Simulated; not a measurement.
# BAs: response to a displaced atom

BAs is deformed so: atom 1 (B) moved by (0.030, 0.000, 0.000) Å. What stress and forces result, by LAPW and PAW?

Program: an electronic-structure code. Level of theory: DFT PBE, scalar-relativistic. These are calculated values, not measurements.

2 further runs of the same task are left out: 2 that didn't finish. Runs told in other sessions of the task aren't counted.

## Step 1: The starting structure

The structure is cubic, space group F-43m (No. 216). The conventional cell has a = 4.777 Å, b = 4.777 Å, c = 4.777 Å, α = 90.00°, β = 90.00°, γ = 90.00°. Around B (site symmetry -43m) lie 4 As at 2.07 Å. Around As (site symmetry -43m) lie 4 B at 2.07 Å.

Structure file:

```
CELL_PARAMETERS angstrom
0.00000 2.38850 2.38850
2.38850 0.00000 2.38850
2.38850 2.38850 0.00000
ATOMIC_POSITIONS crystal
B 0.00000 0.00000 0.00000
As 0.75000 0.75000 0.75000
```

Atoms are numbered in the order of the input: B1, As2.

## Step 2: The deformed structure

Space group F-43m before, Imm2 after.

## Step 3: All-electron LAPW

Contents of input.yaml:

```yaml
crystal:
  lattice:
    - [0.0, 2.3885, 2.3885]
    - [2.3885, 0.0, 2.3885]
    - [2.3885, 2.3885, 0.0]
  atoms:
    - { symbol: B, position: [-0.0062800921, 0.0062800921, 0.0062800921] }
    - { symbol: As, position: [0.75, 0.75, 0.75] }
kpoints:
  mp_grid: { grid: [15, 15, 15] }
scf:
  occupations: { method: fermi_dirac, width: 0.03 }
hamiltonian:
  xc: pbe
  pseudopotentials: { kind: all_electron, lapw: { basis_error: 0.00025 } }
output:
  forces: true
  stress: true
  eigenvalues: true
```

Run with:

```console
> dft run input.yaml --threads 1 --pin off --max-ram 2048MiB --backend cpu --events-out ev --progress --plain --runs-dir out
```

Output:

```text
LAPW: plane waves up to 9.996 Å⁻¹, error target 2.5e-4 eV per atom; small_component_spin mean_spin; B in spheres of 0.852 Å, 5 of its electrons in bands, Dirac shells []; As in spheres of 1.199 Å, 23 of its electrons in bands, Dirac shells []
Engine: dft
Pseudopotentials: kind: all_electron
Pseudopotential: B, LAPW, valence charge 5, Koelling and Harmon's equation, gaussian nucleus
Pseudopotential: As, LAPW, valence charge 23, Koelling and Harmon's equation, gaussian nucleus
Functional definition: PBE
  parameter kappa = 0.804
  parameter beta = 0.06672455060314922
  exchange = pbe_x(kappa = kappa, mu = beta*pi^2/3)
  correlation = pbe_c(beta = beta)
Crystal: 2 atoms, lattice volume = 27.252 Å³
Basis set: ecut = 380.68787039073425 eV, 459 PW (Γ), exchange–correlation at level 2
Bands: 18, of which v1, the nominal top of the filled ones, is band 14 counted from 1 (13 counted from 0)
Symmetry: 4 space group operations
Space group: Imm2 (ITA 44), of the structure as read, at distance tolerance 3.0e-5 Å
k-points: 512 of 3375 (time reversal used)
Non-local potential: B, projectors of the file, none
Non-local potential: As, projectors of the file, none
Initial density: superposition of atomic densities (chi_scale 0.1, normalization cell, long waves kept (reshape's long-wave potential 0.00 eV rms))
Initial wavefunctions: plane waves of lowest kinetic energy (no species holds an atomic orbital)
Functional: x = pbe(κ = 0.804, μ = 0.2195149727645171), c = pbe(β = 0.06672455060314922)
iter 1 solved again at ethr=6.58e-3 eV; its pass at ethr=1.00e-1 eV (dr2=1.84e0 eV) is discarded
SCF iter   1: F=—  HF=-62200.780323 eV  |F-HF|=—  |Δ(HF+E_count)|=         —  Δρ=7.17e-2  dr2=1.85e0  ethr=6.58e-3  ⟨swp⟩=2.0  Hψ=60818  notcnv=0
preconditioner: auto → none  [insulator: Δε(μ)=1.514 eV  Ē_g=12.439 eV  σ=0.030 eV  W_gap=1.00  n_scr=14 (ndim 8)  ℏωp=20.1 eV  f_vac=0.000  D(μ)=0.00/eV (n_scr^D=0)  ε∞_Penn≈3.6]
iter 2 solved again at ethr=5.27e-4 eV; its pass at ethr=6.58e-3 eV (dr2=1.48e-1 eV) is discarded
SCF iter   2: F=—  HF=-62200.200459 eV  |F-HF|=—  |Δ(HF+E_count)|=   5.80e-1  Δρ=2.39e-2  dr2=1.47e-1  ethr=5.27e-4  ⟨swp⟩=2.0  Hψ=48527  notcnv=0
SCF iter   3: F=—  HF=-62200.163335 eV  |F-HF|=—  |Δ(HF+E_count)|=   3.71e-2  Δρ=1.03e-2  dr2=2.32e-2  ethr=5.27e-4  ⟨swp⟩=2.1  Hψ=26169  notcnv=0
SCF iter   4: F=—  HF=-62200.161810 eV  |F-HF|=—  |Δ(HF+E_count)|=         —  Δρ=2.88e-3  dr2=1.95e-3  ethr=8.29e-5  ⟨swp⟩=2.0  Hψ=26112  notcnv=0
the basis was enlarged: its passes take 255.4 KiB over the memory plan, 1 of 1 planned eigensolver slots
SCF iter   5: F=—  HF=-62200.161009 eV  |F-HF|=—  |Δ(HF+E_count)|=   8.01e-4  Δρ=5.60e-4  dr2=5.55e-5  ethr=6.96e-6  ⟨swp⟩=2.5  Hψ=24546  notcnv=0
SCF iter   6: F=—  HF=-62200.161052 eV  |F-HF|=—  |Δ(HF+E_count)|=   4.31e-5  Δρ=7.71e-5  dr2=1.14e-6  ethr=1.98e-7  ⟨swp⟩=3.0  Hψ=25704  notcnv=0
SCF iter   7: F=-62200.161053 eV  HF=-62200.161053 eV  |F-HF|=1.46e-8  |Δ(HF+E_count)|=   1.67e-6  Δρ=6.68e-6  dr2=1.04e-8  ethr=4.08e-9  ⟨swp⟩=3.0  Hψ=26008  notcnv=0
SCF 1 converged in 7 iterations: F = -62200.161053 eV  dr2 = 1.04e-8
SCF converged after 7 iterations
Free energy (F): -62200.161053 eV
Harris-Foulkes:  -62200.161053 eV  (|F-HF|=1.46e-8)
Internal energy: -62200.161053 eV  (E = F + TS)
E sigma→0 (E₀):  -62200.161053 eV
Fermi energy:    12.393141 eV
--- Per-component energies (eV) ---
  E_band       = -1573.297992
  E_kinetic    = 63570.683445
  E_xc         = -2393.730865
  E_electrostatic = -123377.113634  (all electrons and nuclei)
  E_smearing   = -0.000000  (= −TS)
  E_closure    = 0.000000  (closes the sum)
  E_atoms      = -62188.745975  (free atoms, spherical and without spin; not in F)
  Σ components = -62200.161053   (vs F -62200.161053, Δ=0.00e0)
  Basis errors (estimates in eV, not in F): energy 1.3e-4 per atom: plane waves 1.3e-4 (7.5e-5 summed), levels above the bands 2.9e-130, relativity 8.1e-9, radial functions 8.7e-6, core shells 1.4e-11; eigenvalues (radial functions only) 6.7e-7; not estimated: angular momenta, meshes, grids; target (lapw.basis_error) 2.5e-4; muffin-tin radii B 0.852 Å, As 1.199 Å
--- Forces (eV/Å), atoms counted from 1 ---
  atom   1  B     -0.49717125     0.00000000    -0.00000000
  atom   2  As     0.49717072    -0.00000000     0.00000000
  max |Σ_I F_I| component: 5.28e-7 eV/Å
--- Stress (GPa, compression-positive) ---
        2.736162      -0.000000      -0.000000
       -0.000000       2.816917      -1.289054
       -0.000000      -1.289054       2.816917
  P = ⅓ Tr σ = 2.7900 GPa (27.900 kbar)
--- Band table (eV; the first three rows and the last of 512) ---
  k-point 0: bands = ["-173.6645", "-162.0351", "-117.0407", "-117.0382", "-117.0354", "-24.1033", "-24.1032", "-24.1029", "-24.0811", "-24.0810", "-3.6750", "11.5126", "11.7282", "11.9350", "14.8456", "15.0033", "15.1730", "16.4078"]
  k-point 1: bands = ["-173.6645", "-162.0351", "-117.0407", "-117.0382", "-117.0354", "-24.1031", "-24.1028", "-24.1026", "-24.0811", "-24.0810", "-3.6018", "10.8894", "11.5245", "11.7736", "15.0507", "15.1487", "15.3235", "16.8209"]
  k-point 2: bands = ["-173.6645", "-162.0351", "-117.0407", "-117.0382", "-117.0354", "-24.1027", "-24.1019", "-24.1016", "-24.0809", "-24.0809", "-3.3835", "9.4819", "11.1707", "11.4067", "15.1433", "15.5194", "15.7418", "17.8252"]
  k-point 511: bands = ["-173.6645", "-162.0351", "-117.0408", "-117.0383", "-117.0354", "-24.0991", "-24.0964", "-24.0942", "-24.0804", "-24.0804", "-0.8878", "4.8742", "6.3584", "9.4187", "14.9584", "18.3728", "18.9028", "19.4063"]
```

Wall time 3 min (1 thread of Arm Neoverse V1, shared host); peak memory 1 GiB.

In short: pressure 2.79 GPa; gap on the k mesh 0.97 eV (an odd mesh misses the zone boundary); largest force 0.497 eV/Å.

## Step 4: Frozen-core PAW

Changes to input.yaml since step 3:

```diff
@@ -14,3 +14,3 @@
   xc: pbe
-  pseudopotentials: { kind: all_electron, lapw: { basis_error: 0.00025 } }
+  pseudopotentials: { kind: paw }
 output:
@@ -19 +19,2 @@
   eigenvalues: true
+  efg: { contact_densities: true }
```

Run with:

```console
> dft run input.yaml --threads 1 --pin off --max-ram 2048MiB --backend cpu --events-out ev --progress --plain --runs-dir out
```

Output:

```text
[... 1 set-up line as earlier in the session ...]
Pseudopotentials: kind: paw
Pseudopotential: B, paw, valence charge 3, recommended cutoff 420 eV (normal)
Pseudopotential: As, paw, valence charge 15, recommended cutoff 420 eV (normal)
[... 5 set-up lines as earlier in the session ...]
Crystal: 2 atoms, lattice volume = 27.252 Å³
Basis set: ecut = 420 eV, 531 PW (Γ), exchange–correlation on 48×48×48 points (8 copies of the dense FFT grid, shifted against one another)
Bands: 13, of which v1, the nominal top of the filled ones, is band 9 counted from 1 (8 counted from 0)
[... 2 set-up lines as earlier in the session ...]
k-points: 512 of 3375 (time reversal used)
Non-local potential: B, projectors of the file, l = 0: 2, l = 1: 2, l = 2: 1
Non-local potential: As, projectors of the file, l = 0: 2, l = 1: 2, l = 2: 3, l = 3: 1
PAW form: soft (Blöchl's): semilocal exchange-correlation on the pseudo side does not see the compensation charge
PAW one-centre angular grid: B, 110 points (default); XC on 64 Gauss nodes
PAW one-centre angular grid: As, 590 points (default); XC on 64 Gauss nodes
Initial density: superposition of atomic densities (neutral atoms: chi_scale 0, normalization atom), corrected by the library's trained network
Initial wavefunctions: pseudopotential atomic-orbital guess
[... 1 set-up line as earlier in the session ...]
SCF iter   1: F=—  HF=-5012.093058 eV  |F-HF|=—  |Δ(HF+E_count)|=         —  Δρ=8.07e-4  dr2=1.06e-4  ethr=1.77e-3  ⟨swp⟩=5.9  Hψ=37534  notcnv=0
preconditioner: auto → none  [insulator: Δε(μ)=0.967 eV  Ē_g=12.414 eV  σ=0.030 eV  W_gap=1.00  n_scr=8 (ndim 8)  ℏωp=20.1 eV  f_vac=0.001  D(μ)=0.00/eV (n_scr^D=0)  ε∞_Penn≈3.6]
SCF iter   2: F=—  HF=-5012.093136 eV  |F-HF|=—  |Δ(HF+E_count)|=   7.78e-5  Δρ=4.48e-4  dr2=3.25e-5  ethr=5.89e-7  ⟨swp⟩=2.9  Hψ=16336  notcnv=0
SCF iter   3: F=—  HF=-5012.093162 eV  |F-HF|=—  |Δ(HF+E_count)|=   2.60e-5  Δρ=2.45e-4  dr2=5.46e-6  ethr=1.81e-7  ⟨swp⟩=2.1  Hψ=10875  notcnv=0
SCF iter   4: F=—  HF=-5012.093185 eV  |F-HF|=—  |Δ(HF+E_count)|=   2.30e-5  Δρ=4.92e-5  dr2=6.59e-7  ethr=3.03e-8  ⟨swp⟩=2.9  Hψ=11264  notcnv=0
iter 5 did not close the SCF: its close was put off for the readings that it lacked (scf_convergence_deferred on its scf_iter line)
SCF iter   5: F=-5012.093185 eV  HF=-5012.093185 eV  |F-HF|=3.90e-8  |Δ(HF+E_count)|=   2.58e-7  Δρ=1.46e-5  dr2=6.08e-8  ethr=3.66e-9  ⟨swp⟩=2.0  Hψ=11032  notcnv=0
SCF iter   6: F=-5012.093185 eV  HF=-5012.093185 eV  |F-HF|=4.52e-9  |Δ(HF+E_count)|=   4.85e-9  Δρ=4.11e-6  dr2=3.55e-9  ethr=3.38e-10  ⟨swp⟩=2.6  Hψ=21889  notcnv=0
SCF 1 converged in 6 iterations: F = -5012.093185 eV  dr2 = 3.55e-9
SCF converged after 6 iterations
Free energy (F): -5012.093185 eV
Harris-Foulkes:  -5012.093185 eV  (|F-HF|=4.52e-9)
Internal energy: -5012.093185 eV  (E = F + TS)
E sigma→0 (E₀):  -5012.093185 eV
Fermi energy:    11.793331 eV
--- Per-component energies (eV) ---
  E_band       = -210.306901
  E_kinetic    = 152.082107
  E_local      = -1693.979588  (includes V_loc(G=0)·N_el)
  E_nonlocal   = -657.788918
  E_hartree    = 940.051012
  E_xc         = -111.432740
  E_vxc        = -117.664582  (∫ρ·V_xc dr)
  E_paw        = -1915.294865  (= ΣΔE_a)
  E_vpaw       = 226.944485  (= ΣTr[D̂ρ^β])
  E_aug_tail   = 0.000007  (compensation charges beyond the density's cutoff)
  E_ewald      = -1725.730199
  E_smearing   = -0.000000  (= −TS)
  E_closure    = 0.000000  (closes the sum)
  Σ components = -5012.093185   (vs F -5012.093185, Δ=0.00e0)
--- Forces (eV/Å), atoms counted from 1 ---
  atom   1  B     -0.49730655     0.00000000    -0.00000000
  atom   2  As     0.49729628     0.00000000    -0.00000000
  max |Σ_I F_I| component: 1.03e-5 eV/Å
--- Stress (GPa, compression-positive) ---
        2.775303       0.000000      -0.000000
       -0.000000       2.856192      -1.292780
       -0.000000      -1.292780       2.856192
  P = ⅓ Tr σ = 2.8292 GPa (28.292 kbar)
--- PAW observables at the nuclei: V_zz in 10²¹ V/m², potentials from the cell's mean, atoms counted from 1 ---
  atom   1  B  V_zz =    -0.048758   η = 0.9297   by run symmetry: allowed
            electrostatic potential = -326.801527 V   contact ρ = 486.291948 e/Å³
  atom   2  As V_zz =    -0.749602   η = 0.9335   by run symmetry: allowed
            electrostatic potential = -4516.289895 V   contact ρ = 235480.814471 e/Å³
--- Band table (eV; the first three rows and the last of 512) ---
  k-point 0: bands = ["-24.6865", "-24.6865", "-24.6864", "-24.6642", "-24.6641", "-4.2788", "10.9142", "11.1297", "11.3364", "14.2438", "14.4015", "14.5712", "15.7981"]
  k-point 1: bands = ["-24.6864", "-24.6862", "-24.6861", "-24.6641", "-24.6641", "-4.2055", "10.2903", "10.9258", "11.1749", "14.4490", "14.5466", "14.7215", "16.2123"]
  k-point 2: bands = ["-24.6860", "-24.6853", "-24.6851", "-24.6640", "-24.6640", "-3.9871", "8.8821", "10.5718", "10.8077", "14.5399", "14.9176", "15.1400", "17.2182"]
  k-point 511: bands = ["-24.6825", "-24.6798", "-24.6775", "-24.6635", "-24.6634", "-1.4893", "4.2736", "5.7582", "8.8191", "14.3561", "17.7699", "18.2993", "18.8022"]
```

Wall time 20 s (1 thread of Arm Neoverse V1, shared host); peak memory 0.5 GiB.

Read from it: pressure 2.83 GPa; gap on the k mesh 0.96 eV (an odd mesh misses the zone boundary); largest force 0.497 eV/Å; Vzz B1 -0.05 (η = 0.93), As2 -0.75 (η = 0.93) (10²¹ V/m²).

## Step 5: Side by side

Stress (GPa, compression positive):

| method | xx | yy | zz | yz | xz | xy |
| --- | --- | --- | --- | --- | --- | --- |
| LAPW | 2.74 | 2.82 | 2.82 | -1.29 | 0.00 | 0.00 |
| PAW | 2.78 | 2.86 | 2.86 | -1.29 | 0.00 | 0.00 |

Forces (eV/Å):

| atom | LAPW x | LAPW y | LAPW z | PAW x | PAW y | PAW z |
| --- | --- | --- | --- | --- | --- | --- |
| B1 | -0.497 | 0.000 | 0.000 | -0.497 | 0.000 | 0.000 |
| As2 | 0.497 | 0.000 | 0.000 | 0.497 | 0.000 | 0.000 |

| method | pressure (GPa) | gap on the k mesh (eV) | largest force (eV/Å) | Vzz B1 (10²¹ V/m²) | Vzz As2 (10²¹ V/m²) | SCF cycles, by the record's count | time |
| --- | --- | --- | --- | --- | --- | --- | --- |
| LAPW | 2.79 | 0.97 | 0.497 | – | – | 7 | 3 min |
| PAW | 2.83 | 0.96 | 0.497 | -0.05 | -0.75 | 6 | 20 s |

## Step 6: Summary of results

| quantity | value |
| --- | --- |
| pressure | LAPW 2.79, PAW 2.83 GPa |
| largest shear or deviatoric stress (LAPW) | 1.29 GPa |
| force on B1 along the move | -0.497 eV/Å |

What this shows: The force on B1 points against the move, a stiffness of 16.57 eV/Å² with all periodic images moving together. No run of the undeformed cell stands beside it, so pressure and stress hold what the given cell had before the change, as far as its symmetry allows. PAW: stress within 0.04 GPa of LAPW, forces within 1 meV/Å.
